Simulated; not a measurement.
# C2H8InN: a spread of methods and bases, part 2 of 2

Gaussian basis; the settings change from run to run. The steps go on from the part before.

**9. wB97/STO-3G**

Set apart from the defaults: atoms shaken by 0.03 Å, high accuracy, the search for lower states set to full.

Input file in.yaml:

```yaml
crystal:
  periodic: [false, false, false]
  atoms:
    - {symbol: C, position_ang: [-1.308179, -0.821458, -0.266873]}
    - {symbol: C, position_ang: [-0.069700, -1.229098, 0.470106]}
    - {symbol: In, position_ang: [1.381182, 0.407616, 0.490030]}
    - {symbol: N, position_ang: [0.805135, 2.080079, -0.522430]}
    - {symbol: H, position_ang: [-1.135803, -0.655722, -1.332417]}
    - {symbol: H, position_ang: [-1.816611, -0.059728, 0.096169]}
    - {symbol: H, position_ang: [-2.047634, -1.687539, -0.311516]}
    - {symbol: H, position_ang: [-0.275874, -1.505813, 1.511636]}
    - {symbol: H, position_ang: [0.439980, -2.068023, 0.038995]}
    - {symbol: H, position_ang: [2.948501, 0.528281, 1.201380]}
    - {symbol: H, position_ang: [1.317959, 2.882465, -0.596371]}
    - {symbol: H, position_ang: [-0.050226, 2.084901, -0.959460]}
basis:
  gaussian: {orbitals: STO-3G}
hamiltonian: {xc: {name: wB97}}
accuracy: high
scf: {lower_state_search: full}
output: {forces: true}
```

Command:

```bash
dft run in.yaml --threads 4 --pin off --events-out ev --progress --plain --max-ram 10444MiB
```

Standard output (excerpt; [...] marks lines left out):

```text
Functional definition: wB97
  name "wB97"
  cite "Chai & Head-Gordon, J. Chem. Phys. 128, 084106 (2008) doi:10.1063/1.2834918"
  cite "Becke, J. Chem. Phys. 107, 8554 (1997) doi:10.1063/1.475007"
[...]
  # The coefficients of nought are those of the uniform gas.
[...]
      + integral(e_c_pw_opposite_spin*poly(b97_u_opposite, 1, cos1, cos2, cos3, cos4))
1021 factors; integrals over basis functions are off by at most 4.3e-9 eV
347 factors; integrals over basis functions are off by at most 1.1e-9 eV
[...]
mean field -158351.29167123 eV, -5819.3026345573 hartree, gradient 1.4e-8 eV, S^2 0.000000; 0 other end points of the search recorded, 0 dependent functions left out
[...]
reference -158351.29167049 eV, -5819.3026345300 hartree; 38, 38 occupied and 12, 12 virtual orbitals, 1021 factors
Total energy: -158351.29167049 eV, -5819.3026345300 hartree
[...]
Atom 2 at     1.381182     0.407616     0.490030 Å, force     0.288641     1.977010    -0.705105 eV/Å
Atom 3 at     0.805135     2.080079    -0.522430 Å, force     2.364049    -7.919090     4.559506 eV/Å
Atom 4 at    -1.135803    -0.655722    -1.332417 Å, force     0.428049     0.492193    -0.161593 eV/Å
Atom 5 at    -1.816611    -0.059728     0.096169 Å, force    -2.856056     5.107137     2.570755 eV/Å
Atom 6 at    -2.047634    -1.687539    -0.311516 Å, force     0.745727     1.036066     0.355888 eV/Å
Atom 7 at    -0.275874    -1.505813     1.511636 Å, force    -0.315102    -0.046189    -0.095281 eV/Å
Atom 8 at     0.439980    -2.068023     0.038995 Å, force     0.001503    -0.990727    -0.698508 eV/Å
Atom 9 at     2.948501     0.528281     1.201380 Å, force    -2.007643    -0.218660    -0.870403 eV/Å
Atom 10 at     1.317959     2.882465    -0.596371 Å, force     2.179571     4.182201    -0.655063 eV/Å
Atom 11 at    -0.050226     2.084901    -0.959460 Å, force    -3.766324     0.743530    -2.214336 eV/Å
Dipole moment:     0.004617     0.091290    -0.039388 e Å
```

Run time: 4 s. Hardware: 4 threads of INTEL XEON PLATINUM 8581C at 2.30GHz, shared host; peak memory 0.47 GiB.

Largest force 9.439 eV/Å, dipole 0.48 D.

**10. B3LYP5/def2-SVPD**

Set apart from the defaults: atoms shaken by 0.03 Å, the search for lower states set to off.

Input file in.yaml:

```yaml
crystal:
  periodic: [false, false, false]
  atoms:
    - {symbol: C, position_ang: [-1.313678, -0.855051, -0.300127]}
    - {symbol: C, position_ang: [-0.070997, -1.194226, 0.534714]}
    - {symbol: In, position_ang: [1.464775, 0.372421, 0.507410]}
    - {symbol: N, position_ang: [0.759305, 2.031929, -0.469440]}
    - {symbol: H, position_ang: [-1.118922, -0.588256, -1.382862]}
    - {symbol: H, position_ang: [-1.829008, -0.008234, 0.131218]}
    - {symbol: H, position_ang: [-2.013323, -1.686393, -0.248000]}
    - {symbol: H, position_ang: [-0.306992, -1.475442, 1.513296]}
    - {symbol: H, position_ang: [0.436930, -2.116246, 0.024261]}
    - {symbol: H, position_ang: [2.926610, 0.512647, 1.238168]}
    - {symbol: H, position_ang: [1.335936, 2.920988, -0.562579]}
    - {symbol: H, position_ang: [-0.087522, 2.109040, -0.945758]}
basis:
  gaussian: {orbitals: def2-SVPD}
hamiltonian: {xc: {name: B3LYP5}}
scf: {lower_state_search: off}
output: {forces: true}
```

Launched as before.

Standard output (excerpt; [...] marks lines left out):

```text
Functional definition: B3LYP5
  name "B3LYP5"
  cite "Stephens, Devlin, Chabalowski & Frisch, J. Phys. Chem. 98, 11623 (1994) doi:10.1021/j100096a001"
  cite "Becke, Phys. Rev. A 38, 3098 (1988) doi:10.1103/PhysRevA.38.3098"
  cite "Lee, Yang & Parr, Phys. Rev. B 37, 785 (1988) doi:10.1103/PhysRevB.37.785"
  cite "Vosko, Wilk & Nusair, Can. J. Phys. 58, 1200 (1980) doi:10.1139/p80-159"
[...]
1657 factors; integrals over basis functions are off by at most 1.1e-3 eV
[...]
mean field -8862.41215245 eV, -325.6876394440 hartree, gradient 4.9e-6 eV, S^2 0.000000; 0 other end points of the search recorded, 0 dependent functions left out
[...]
reference -8862.41245975 eV, -325.6876507370 hartree; 24, 24 occupied and 132, 132 virtual orbitals, 1657 factors
Total energy: -8862.41245975 eV, -325.6876507370 hartree
[...]
Atom 4 at    -1.118922    -0.588256    -1.382862 Å, force     0.013198    -0.411621     0.950963 eV/Å
Atom 5 at    -1.829008    -0.008234     0.131218 Å, force    -0.378437     0.614132     0.202768 eV/Å
Atom 6 at    -2.013323    -1.686393    -0.248000 Å, force    -0.348162    -0.368186    -0.277711 eV/Å
Atom 7 at    -0.306992    -1.475442     1.513296 Å, force    -0.494606    -0.525400     1.923353 eV/Å
Atom 8 at     0.436930    -2.116246     0.024261 Å, force    -0.660170     1.246010     0.994005 eV/Å
Atom 9 at     2.926610     0.512647     1.238168 Å, force     1.126376     0.130299     0.433868 eV/Å
Atom 10 at     1.335936     2.920988    -0.562579 Å, force    -1.136504    -1.626040     0.098042 eV/Å
Atom 11 at    -0.087522     2.109040    -0.945758 Å, force    -1.698605     0.153885    -0.960599 eV/Å
Dipole moment:    -0.014977    -0.093265    -0.008864 e Å
Checks for a lower state left out: stability, starts, cluster_reference, orbital_swaps, neighbouring_geometries, increment
```

Run time: 1.4 s. Hardware: 4 threads of INTEL XEON PLATINUM 8581C at 2.30GHz, shared host; peak memory 0.39 GiB.

Largest force 3.951 eV/Å, dipole 0.46 D.

**11. The runs in one table**

```
               level  charge  multiplicity  geometry  functions  energy (eV)    time
   B3LYP/def2-mTZVPP       0             1    scaled        138    -8871.021  0.65 s
PBE0-DH/x2c-TZVPPall       0             1    shaken        265  -163699.473    12 s
  BHLYP/x2c-TZVPPall       0             3   relaxed        265  -163722.082    15 s
   revPBE/def2-mTZVP       0             1    shaken        117    -8864.923   1.5 s
      r2SCAN0/STO-3G       0             1   relaxed         50  -158348.455  0.85 s
    B3LYP5/def2-TZVP       0             3    shaken        191    -8859.691   6.5 s
       HF/def2-mTZVP       0             1    shaken        117    -8815.799  0.75 s
         wB97/STO-3G       0             1    shaken         50  -158351.292     4 s
    B3LYP5/def2-SVPD       0             1    shaken        156    -8862.412   1.4 s
```

**12. Results**

What follows sums up all 2 parts.

| quantity | value |
| --- | --- |
| runs | 9 |
| quickest | B3LYP/def2-mTZVPP, 0.65 s |
| slowest | BHLYP/x2c-TZVPPall, 15 s |

The runs differ in state or geometry as well as level, so their energies can't be set against each other. Run time spans a factor of 22, from B3LYP/def2-mTZVPP to BHLYP/x2c-TZVPPall. The jobs differ in tasks and options as well as level. At the PBE0-D4/def2-TZVP geometry and in the same state, runs without warnings or point charges leave forces up to 5.11 eV/Å (r2SCAN0/STO-3G), against 21.3 eV/Å where the atoms were moved.

Hardware used for the timed runs behind this: 4 threads of Intel Xeon Platinum 8581C. The machines were shared with other jobs. The program was a development build.
